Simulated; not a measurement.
# GaH2+ (triplet): from Hartree-Fock to the top rungs at distance Ga1–H2 = 4.832 Å, cc-pVTZ

Aim: climb from Hartree-Fock through coupled cluster and multireference methods for GaH2+ (triplet) at one geometry and basis, and see what each rung misses.

Program: an electronic-structure code, Gaussian basis. Level of theory: cc-pVTZ, core rule «outside noble gas», up to 14 orbitals frozen. These are calculated values, not measurements.

The runs, in order: UHF; CCSD(T) on ROHF; CCSD(T) on UHF; BCCD(T) on ROHF; CISD; CCSDT(Q) on ROHF; CCSDT(Q) on UHF; CASSCF and MRCISD+Q, 4 electrons in 4 orbitals; CASSCF and NEVPT2, 4 electrons in 4 orbitals; CASSCF and MRCISD+Q, 4 electrons in 6 orbitals; CASSCF and NEVPT4(SD), 4 electrons in 6 orbitals; CASSCF and NEVPT2, 4 electrons in 6 orbitals; Full CI.

24 further runs of the same task are left out: 3 for a known fault of the program, 16 that didn't finish, 5 set aside as unsound or not needed.

### Step 1. The geometry

The geometry derives from a PBE0/def2-TZVP stationary point (not a proven minimum). One bond is set to the value named and the two fragments are kept rigid. No spin-orbit coupling is included. The filled d shell of Ga may be among the frozen orbitals whatever the setting's name suggests; the logs give the count.

3 atoms, charge 1, spin multiplicity 3.

Atoms are counted from 1 here; the program's logs count them from 0.

Bond lengths: Ga1–H3 1.768 Å.

In the tables R marks a restricted open-shell determinant and U an unrestricted one; 'pair' is the active space of 4 electrons in 4 orbitals; 'valence' is the active space of 4 electrons in 6 orbitals; energies count from the table's Hartree-Fock row.

### Step 2. UHF

Contents of in.yaml:

```yaml
crystal:
  periodic: [false, false, false]
  atoms:
    - {symbol: Ga, position_ang: [0.000000, -0.025277, -0.075062]}
    - {symbol: H, position_ang: [0.000000, 2.812048, 3.836179]}
    - {symbol: H, position_ang: [0.000000, -1.063529, 1.356164]}
basis:
  gaussian: {orbitals: cc-pVTZ}
total_charge: 1
magnetization: {spin_polarized: true, initial_magnetization: 2}
hamiltonian: {xc: hf}
output: {orbitals: {seedname: orbitals}}
```

On the command line:

```sh
$ dft run in.yaml --threads 1 --pin off --events-out ev --progress --plain --max-ram 2393MiB
```

The log of the run:

```text
Functional definition: HF
  name "HF"
  cite "Fock, Z. Phys. 61, 126 (1930) doi:10.1007/BF01340294"
  parent pbe
  exchange = exact_x
  correlation = 0
585 factors; their error is unknown
mean field evaluation 1: about -52354.9493 eV, gradient 6.4e0 eV
mean field evaluation 2: about -52355.5126 eV, gradient 2.5e0 eV
mean field evaluation 4: about -52355.6442 eV, gradient 2.6e-1 eV
mean field evaluation 8: about -52356.4718 eV, gradient 1.3e-1 eV
mean field -52356.47236278 eV, -1924.0648708406 hartree, gradient 1.9e-5 eV, S^2 2.057685; 0 other end points of the search recorded, 0 dependent functions left out
reference -52356.47236278 eV, -1924.0648708406 hartree; 17, 15 occupied and 54, 56 virtual orbitals, 585 factors
Total energy: -52356.47236278 eV, -1924.0648708406 hartree
```

It took 0.57 s on 1 thread of Intel Xeon Platinum 8259CL at 2.50GHz, shared host.

From the report: ⟨S²⟩ of the determinant 2.058 (pure triplet: 2.00).

### Step 3. CCSD(T) on ROHF

Edit in.yaml of step 2 so:

```diff
@@ -9,4 +9,4 @@
 total_charge: 1
-magnetization: {spin_polarized: true, initial_magnetization: 2}
-hamiltonian: {xc: hf}
-output: {orbitals: {seedname: orbitals}}
+magnetization: {spin_polarized: false, initial_magnetization: 2}
+correlation: {method: ccsd_t, electrons: outside_noble_gas}
+output: {forces: true}
```

Same command.

The log of the run, cut to the lines that bear on the results:

```text
Functional definition: HF
  name "HF"
  cite "Fock, Z. Phys. 61, 126 (1930) doi:10.1007/BF01340294"
  parent pbe
[...]
428 factors; integrals over basis functions are off by at most 9.7e-4 eV
[...]
mean field -52356.17119360 eV, -1924.0538030772 hartree, gradient 2.7e-6 eV, S^2 2.000000; 2 other end points of the search recorded, 0 dependent functions left out
14 core orbitals not correlated: weight in the atoms' cores, before any rotation towards them, 0.999 or more for the frozen orbitals, at most 0.000 for the correlated occupied ones
reference -52356.17119360 eV, -1924.0538030772 hartree; 3, 1 occupied and 54, 56 virtual orbitals, 428 factors
second order -1.01129915 eV of doubles, -0.11780735 eV of singles
cycle   1  -1.35563294 eV  change   -2.2e-1 eV  update   5.0e-2
[...]
cycle  11  -1.50639276 eV  change    4.4e-7 eV  update   5.2e-7
perturbative correction -0.02314249 eV, -0.0008504709 hartree
[...]
Total energy: -52357.70072885 eV, -1924.1100124610 hartree
Atom 0 at     0.000000    -0.025277    -0.075062 Å, force     0.000000    -0.315513     0.447556 eV/Å
Atom 1 at     0.000000     2.812048     3.836179 Å, force    -0.000000    -0.004605    -0.006328 eV/Å
Atom 2 at     0.000000    -1.063529     1.356164 Å, force     0.000000     0.320117    -0.441228 eV/Å
Dipole moment:     0.000000    -0.091034    -0.083312 e Å
```

It took 5.5 s on 1 thread of Intel Xeon Platinum 8259CL at 2.50GHz, shared host; peak memory 0.25 GiB.

From the report: correlation -1.5295 eV; T1 0.042; largest double amplitude 0.10.

### Step 4. CCSD(T) on UHF

Edit in.yaml of step 3 so:

```diff
@@ -9,3 +9,3 @@
 total_charge: 1
-magnetization: {spin_polarized: false, initial_magnetization: 2}
+magnetization: {spin_polarized: true, initial_magnetization: 2}
 correlation: {method: ccsd_t, electrons: outside_noble_gas}
```

Same command.

The log of the run, cut to the lines that bear on the results:

```text
Functional definition: HF
  name "HF"
  cite "Fock, Z. Phys. 61, 126 (1930) doi:10.1007/BF01340294"
  parent pbe
[...]
428 factors; integrals over basis functions are off by at most 9.7e-4 eV
[...]
mean field -52356.47294763 eV, -1924.0648923333 hartree, gradient 1.9e-6 eV, S^2 2.057686; 0 other end points of the search recorded, 0 dependent functions left out
14 core orbitals not correlated: weight in the atoms' cores, before any rotation towards them, 0.999 or more for the frozen orbitals, at most 0.001 for the correlated occupied ones
reference -52356.47294763 eV, -1924.0648923333 hartree; 3, 1 occupied and 54, 56 virtual orbitals, 428 factors
second order -0.83600425 eV of doubles, -0.00000000 eV of singles
cycle   1  -1.03966998 eV  change   -2.0e-1 eV  update   5.2e-2
[...]
cycle  11  -1.22330850 eV  change   -4.8e-7 eV  update   6.3e-7
perturbative correction -0.01336418 eV, -0.0004911244 hartree
[...]
Total energy: -52357.70962031 eV, -1924.1103392160 hartree
Atom 0 at     0.000000    -0.025277    -0.075062 Å, force     0.000000    -0.326930     0.463295 eV/Å
Atom 1 at     0.000000     2.812048     3.836179 Å, force    -0.000000    -0.004600    -0.006325 eV/Å
Atom 2 at     0.000000    -1.063529     1.356164 Å, force    -0.000000     0.331530    -0.456970 eV/Å
Dipole moment:     0.000000    -0.090376    -0.084225 e Å
```

Run time: 4.4 s. Hardware: 1 thread of Intel Xeon Platinum 8259CL at 2.50GHz, shared host.

From the report: ⟨S²⟩ of the determinant 2.058 (pure triplet: 2.00); correlation -1.2367 eV; T1 0.024; largest double amplitude 0.09.

### Step 5. BCCD(T) on ROHF

Edit in.yaml of step 4 so:

```diff
@@ -9,4 +9,3 @@
 total_charge: 1
-magnetization: {spin_polarized: true, initial_magnetization: 2}
-correlation: {method: ccsd_t, electrons: outside_noble_gas}
-output: {forces: true}
+magnetization: {spin_polarized: false, initial_magnetization: 2}
+correlation: {method: bccd_t, electrons: outside_noble_gas}
```

Launched as before.

The log of the run, cut to the lines that bear on the results:

```text
Functional definition: HF
  name "HF"
  cite "Fock, Z. Phys. 61, 126 (1930) doi:10.1007/BF01340294"
  parent pbe
[...]
428 factors; integrals over basis functions are off by at most 9.7e-4 eV
[...]
mean field -52356.17119360 eV, -1924.0538030772 hartree, gradient 2.7e-6 eV, S^2 2.000000; 2 other end points of the search recorded, 0 dependent functions left out
14 core orbitals not correlated: weight in the atoms' cores, before any rotation towards them, 0.999 or more for the frozen orbitals, at most 0.000 for the correlated occupied ones
reference -52356.17119360 eV, -1924.0538030772 hartree; 3, 1 occupied and 54, 56 virtual orbitals, 428 factors
second order -1.01129915 eV of doubles, -0.11780735 eV of singles
cycle   1  -1.37667785 eV  change   -2.4e-1 eV  update   5.1e-2
[...]
cycle  10  -1.51335537 eV  change    2.7e-6 eV  update   4.4e-6
perturbative correction -0.01667521 eV, -0.0006128026 hartree
Total energy: -52357.70122417 eV, -1924.1100306639 hartree
```

Run time: 2.6 s. Hardware: 1 thread of Intel Xeon Platinum 8259CL at 2.50GHz, shared host.

From the report: correlation -1.5300 eV; largest double amplitude 0.10.

### Step 6. CISD

Edit in.yaml of step 5 so:

```diff
@@ -10,2 +10,2 @@
 magnetization: {spin_polarized: false, initial_magnetization: 2}
-correlation: {method: bccd_t, electrons: outside_noble_gas}
+correlation: {active_space: {ras: {orbitals: [1, 2, 54], electrons: 4, max_holes: 2, max_particles: 2}, fixed_orbitals: true}}
```

Same command.

The log of the run:

```text
Functional definition: HF
  name "HF"
  cite "Fock, Z. Phys. 61, 126 (1930) doi:10.1007/BF01340294"
  parent pbe
  exchange = exact_x
  correlation = 0
428 factors; integrals over basis functions are off by at most 9.7e-4 eV
mean field evaluation 1: about -52355.6726 eV, gradient 6.3e0 eV
mean field evaluation 2: about -52355.6725 eV, gradient 6.3e0 eV
mean field evaluation 4: about -52356.1392 eV, gradient 1.0e0 eV
mean field evaluation 8: about -52356.1709 eV, gradient 7.1e-2 eV
mean field evaluation 16: about -52354.7181 eV, gradient 7.2e0 eV
mean field -52356.17119360 eV, -1924.0538030772 hartree, gradient 2.7e-6 eV, S^2 2.000000; 2 other end points of the search recorded, 0 dependent functions left out
reference -52356.17119360 eV, -1924.0538030772 hartree; 17, 15 occupied and 54, 56 virtual orbitals, 428 factors
state -52357.67103564 eV, -1924.1089212558 hartree
Total energy: -52357.67103564 eV, -1924.1089212558 hartree
```

Wall time 2 s (1 thread of Intel Xeon Platinum 8259CL at 2.50GHz, shared host).

From the report: 19,935 determinants.

### Step 7. CCSDT(Q) on ROHF

Edit in.yaml of step 6 so:

```diff
@@ -10,2 +10,2 @@
 magnetization: {spin_polarized: false, initial_magnetization: 2}
-correlation: {active_space: {ras: {orbitals: [1, 2, 54], electrons: 4, max_holes: 2, max_particles: 2}, fixed_orbitals: true}}
+correlation: {method: ccsdt_q, electrons: outside_noble_gas}
```

Same command.

The log of the run, cut to the lines that bear on the results:

```text
Functional definition: HF
  name "HF"
  cite "Fock, Z. Phys. 61, 126 (1930) doi:10.1007/BF01340294"
  parent pbe
[...]
741 factors; integrals over basis functions are off by at most 1.7e-7 eV
[...]
mean field -52356.17120167 eV, -1924.0538033740 hartree, gradient 2.6e-6 eV, S^2 2.000000; 2 other end points of the search recorded, 0 dependent functions left out
14 core orbitals not correlated: weight in the atoms' cores, before any rotation towards them, 0.999 or more for the frozen orbitals, at most 0.000 for the correlated occupied ones
reference -52356.17120167 eV, -1924.0538033740 hartree; 3, 1 occupied and 54, 56 virtual orbitals, 741 factors
second order -1.01131390 eV of doubles, -0.11780768 eV of singles
cycle   1  -1.35563243 eV  change   -2.2e-1 eV  update   5.1e-2
[...]
cycle  12  -1.53593871 eV  change    2.7e-7 eV  update   2.9e-7
perturbative correction -0.00000124 eV, -0.0000000455 hartree
Total energy: -52357.70714162 eV, -1924.1102481259 hartree
```

Run time: 14 s. Hardware: 1 thread of Intel Xeon Platinum 8259CL at 2.50GHz, shared host; peak memory 0.36 GiB.

From the report: correlation -1.5359 eV; T1 0.043; largest double amplitude 0.10.

### Step 8. CCSDT(Q) on UHF

Edit in.yaml of step 7 so:

```diff
@@ -9,3 +9,3 @@
 total_charge: 1
-magnetization: {spin_polarized: false, initial_magnetization: 2}
+magnetization: {spin_polarized: true, initial_magnetization: 2}
 correlation: {method: ccsdt_q, electrons: outside_noble_gas}
```

Same command.

The log of the run, cut to the lines that bear on the results:

```text
Functional definition: HF
  name "HF"
  cite "Fock, Z. Phys. 61, 126 (1930) doi:10.1007/BF01340294"
  parent pbe
[...]
741 factors; integrals over basis functions are off by at most 1.7e-7 eV
[...]
mean field -52356.47295605 eV, -1924.0648926428 hartree, gradient 1.7e-6 eV, S^2 2.057686; 0 other end points of the search recorded, 0 dependent functions left out
14 core orbitals not correlated: weight in the atoms' cores, before any rotation towards them, 0.999 or more for the frozen orbitals, at most 0.001 for the correlated occupied ones
reference -52356.47295605 eV, -1924.0648926428 hartree; 3, 1 occupied and 54, 56 virtual orbitals, 741 factors
second order -0.83601747 eV of doubles, -0.00000000 eV of singles
cycle   1  -1.03966972 eV  change   -2.0e-1 eV  update   5.3e-2
[...]
cycle  12  -1.24211732 eV  change    2.8e-7 eV  update   3.9e-7
perturbative correction -0.00000093 eV, -0.0000000340 hartree
Total energy: -52357.71507429 eV, -1924.1105396463 hartree
```

Run time: 13 s. Hardware: 1 thread of Intel Xeon Platinum 8259CL at 2.50GHz, shared host; peak memory 0.35 GiB.

From the report: ⟨S²⟩ of the determinant 2.058 (pure triplet: 2.00); correlation -1.2421 eV; T1 0.023; largest double amplitude 0.10.

### Step 9. CASSCF and MRCISD+Q, 4 electrons in 4 orbitals

Edit in.yaml of step 8 so:

```diff
@@ -9,3 +9,3 @@
 total_charge: 1
-magnetization: {spin_polarized: true, initial_magnetization: 2}
-correlation: {method: ccsdt_q, electrons: outside_noble_gas}
+magnetization: {spin_polarized: false, initial_magnetization: 2}
+correlation: {method: fic_mrcisd_q, electrons: outside_noble_gas, active_space: {window: {electrons: 4, orbitals: 4}}}
```

Same command.

The log of the run, cut to the lines that bear on the results:

```text
Functional definition: HF
  name "HF"
  cite "Fock, Z. Phys. 61, 126 (1930) doi:10.1007/BF01340294"
  parent pbe
[...]
428 factors; integrals over basis functions are off by at most 9.7e-4 eV
[...]
mean field -52356.17119360 eV, -1924.0538030772 hartree, gradient 2.7e-6 eV, S^2 2.000000; 2 other end points of the search recorded, 0 dependent functions left out
reference -52356.17119360 eV, -1924.0538030772 hartree; 17, 15 occupied and 54, 56 virtual orbitals, 428 factors
state -52356.89152024 eV, -1924.0802745932 hartree
contracted CI cycle   1: correlation 0.00000000 eV, 0.0000000000 hartree, residual 6.10e0 eV
contracted CI cycle   2: correlation -0.72635371 eV, -0.0266930064 hartree, residual 1.96e0 eV
contracted CI cycle   3: correlation -0.79062885 eV, -0.0290550743 hartree, residual 5.92e-1 eV
contracted CI cycle   4: correlation -0.79679398 eV, -0.0292816386 hartree, residual 2.10e-1 eV
contracted CI cycle   5: correlation -0.79751007 eV, -0.0293079545 hartree, residual 6.79e-2 eV
contracted CI cycle   6: correlation -0.79758187 eV, -0.0293105932 hartree, residual 2.04e-2 eV
contracted CI cycle   7: correlation -0.79758828 eV, -0.0293108285 hartree, residual 6.32e-3 eV
contracted CI cycle   8: correlation -0.79758884 eV, -0.0293108493 hartree, residual 1.61e-3 eV
contracted CI cycle   9: correlation -0.79758888 eV, -0.0293108507 hartree, residual 4.27e-4 eV
state -52356.89152024 eV, -1924.0802745932 hartree; corrected -52357.71171299 eV, -1924.1104161206 hartree
Total energy: -52357.71171299 eV, -1924.1104161206 hartree
```

Wall time 2.8 s (1 thread of Intel Xeon Platinum 8259CL at 2.50GHz, shared host).

From the report: 36 determinants; active occupations 1.96, 1.00, 1.00, 0.04.

### Step 10. CASSCF and NEVPT2, 4 electrons in 4 orbitals

Edit in.yaml of step 9 so:

```diff
@@ -10,2 +10,2 @@
 magnetization: {spin_polarized: false, initial_magnetization: 2}
-correlation: {method: fic_mrcisd_q, electrons: outside_noble_gas, active_space: {window: {electrons: 4, orbitals: 4}}}
+correlation: {method: sc_nevpt2, electrons: outside_noble_gas, active_space: {window: {electrons: 4, orbitals: 4}}}
```

The command is unchanged.

The log of the run:

```text
Functional definition: HF
  name "HF"
  cite "Fock, Z. Phys. 61, 126 (1930) doi:10.1007/BF01340294"
  parent pbe
  exchange = exact_x
  correlation = 0
428 factors; integrals over basis functions are off by at most 9.7e-4 eV
mean field evaluation 1: about -52355.6726 eV, gradient 6.3e0 eV
mean field evaluation 2: about -52355.6725 eV, gradient 6.3e0 eV
mean field evaluation 4: about -52356.1392 eV, gradient 1.0e0 eV
mean field evaluation 8: about -52356.1709 eV, gradient 7.1e-2 eV
mean field evaluation 16: about -52354.7181 eV, gradient 7.2e0 eV
mean field -52356.17119360 eV, -1924.0538030772 hartree, gradient 2.7e-6 eV, S^2 2.000000; 2 other end points of the search recorded, 0 dependent functions left out
reference -52356.17119360 eV, -1924.0538030772 hartree; 17, 15 occupied and 54, 56 virtual orbitals, 428 factors
state -52356.89152024 eV, -1924.0802745932 hartree
state -52356.89152024 eV, -1924.0802745932 hartree; corrected -52357.38588235 eV, -1924.0984420654 hartree
Total energy: -52357.38588235 eV, -1924.0984420654 hartree
```

Run time: 2.4 s. Hardware: 1 thread of Intel Xeon Platinum 8259CL at 2.50GHz, shared host.

From the report: 36 determinants; active occupations 1.96, 1.00, 1.00, 0.04.

### Step 11. CASSCF and MRCISD+Q, 4 electrons in 6 orbitals

Edit in.yaml of step 10 so:

```diff
@@ -10,2 +10,2 @@
 magnetization: {spin_polarized: false, initial_magnetization: 2}
-correlation: {method: sc_nevpt2, electrons: outside_noble_gas, active_space: {window: {electrons: 4, orbitals: 4}}}
+correlation: {method: fic_mrcisd_q, electrons: outside_noble_gas, active_space: {window: {electrons: 4, orbitals: 6}, shells: [{species: Ga, l: s, shell: 4}, {species: Ga, l: p, shell: 4}, {species: H, l: s, shell: 1}]}}
```

Same command.

The log of the run, cut to the lines that bear on the results:

```text
Functional definition: HF
  name "HF"
  cite "Fock, Z. Phys. 61, 126 (1930) doi:10.1007/BF01340294"
  parent pbe
[...]
741 factors; integrals over basis functions are off by at most 1.7e-7 eV
[...]
mean field -52356.17120167 eV, -1924.0538033740 hartree, gradient 2.6e-6 eV, S^2 2.000000; 2 other end points of the search recorded, 0 dependent functions left out
reference -52356.17120167 eV, -1924.0538033740 hartree; 17, 15 occupied and 54, 56 virtual orbitals, 741 factors
state -52357.28165541 eV, -1924.0946117961 hartree
contracted CI cycle   1: correlation 0.00000000 eV, 0.0000000000 hartree, residual 5.00e0 eV
contracted CI cycle   2: correlation -0.39349050 eV, -0.0144605090 hartree, residual 1.19e0 eV
contracted CI cycle   3: correlation -0.41219092 eV, -0.0151477370 hartree, residual 2.46e-1 eV
contracted CI cycle   4: correlation -0.41309338 eV, -0.0151809018 hartree, residual 6.12e-2 eV
contracted CI cycle   5: correlation -0.41313804 eV, -0.0151825429 hartree, residual 1.32e-2 eV
contracted CI cycle   6: correlation -0.41314034 eV, -0.0151826273 hartree, residual 3.09e-3 eV
contracted CI cycle   7: correlation -0.41314045 eV, -0.0151826314 hartree, residual 6.00e-4 eV
state -52357.28165541 eV, -1924.0946117961 hartree; corrected -52357.69896902 eV, -1924.1099477885 hartree
Total energy: -52357.69896902 eV, -1924.1099477885 hartree
Checks for a lower state left out: starts, orbital_swaps
```

Run time: 3.4 s. Hardware: 1 thread of Intel Xeon Platinum 8259CL at 2.50GHz, shared host.

From the report: 125 determinants; active occupations 1.92, 1.00, 0.99, 0.04, 0.02, 0.02.

### Step 12. CASSCF and NEVPT4(SD), 4 electrons in 6 orbitals

Contents of in.yaml:

```yaml
crystal:
  periodic: [false, false, false]
  atoms:
    - {symbol: Ga, position_ang: [0.000000, -0.025277, -0.075062]}
    - {symbol: H, position_ang: [0.000000, 2.812048, 3.836179]}
    - {symbol: H, position_ang: [0.000000, -1.063529, 1.356164]}
basis:
  gaussian: {orbitals: cc-pVTZ}
total_charge: 1
magnetization: {spin_polarized: false, initial_magnetization: 2}
correlation: {method: fic_nevpt4_sd, electrons: outside_noble_gas, active_space: {window: {electrons: 4, orbitals: 6}, shells: [{species: Ga, l: s, shell: 4}, {species: Ga, l: p, shell: 4}, {species: H, l: s, shell: 1}]}}
```

Launched as before.

The log of the run:

```text
Functional definition: HF
  name "HF"
  cite "Fock, Z. Phys. 61, 126 (1930) doi:10.1007/BF01340294"
  parent pbe
  exchange = exact_x
  correlation = 0
741 factors; integrals over basis functions are off by at most 1.7e-7 eV
mean field evaluation 1: about -52355.6723 eV, gradient 6.3e0 eV
mean field evaluation 2: about -52355.6725 eV, gradient 6.3e0 eV
mean field evaluation 4: about -52356.1393 eV, gradient 1.0e0 eV
mean field evaluation 8: about -52356.1709 eV, gradient 7.1e-2 eV
mean field evaluation 16: about -52353.0360 eV, gradient 1.1e1 eV
mean field -52356.17120167 eV, -1924.0538033740 hartree, gradient 2.6e-6 eV, S^2 2.000000; 2 other end points of the search recorded, 0 dependent functions left out
reference -52356.17120167 eV, -1924.0538033740 hartree; 17, 15 occupied and 54, 56 virtual orbitals, 741 factors
state -52357.28165541 eV, -1924.0946117961 hartree
state -52357.28165541 eV, -1924.0946117961 hartree; corrected -52357.68280064 eV, -1924.1093536113 hartree
Total energy: -52357.68280064 eV, -1924.1093536113 hartree
Checks for a lower state left out: starts, orbital_swaps
```

It took 3.2 s on 1 thread of Intel Xeon Platinum 8259CL at 2.50GHz, shared host.

From the report: 125 determinants; active occupations 1.92, 1.00, 0.99, 0.04, 0.02, 0.02.

(Part 1 of 2 ends here.)
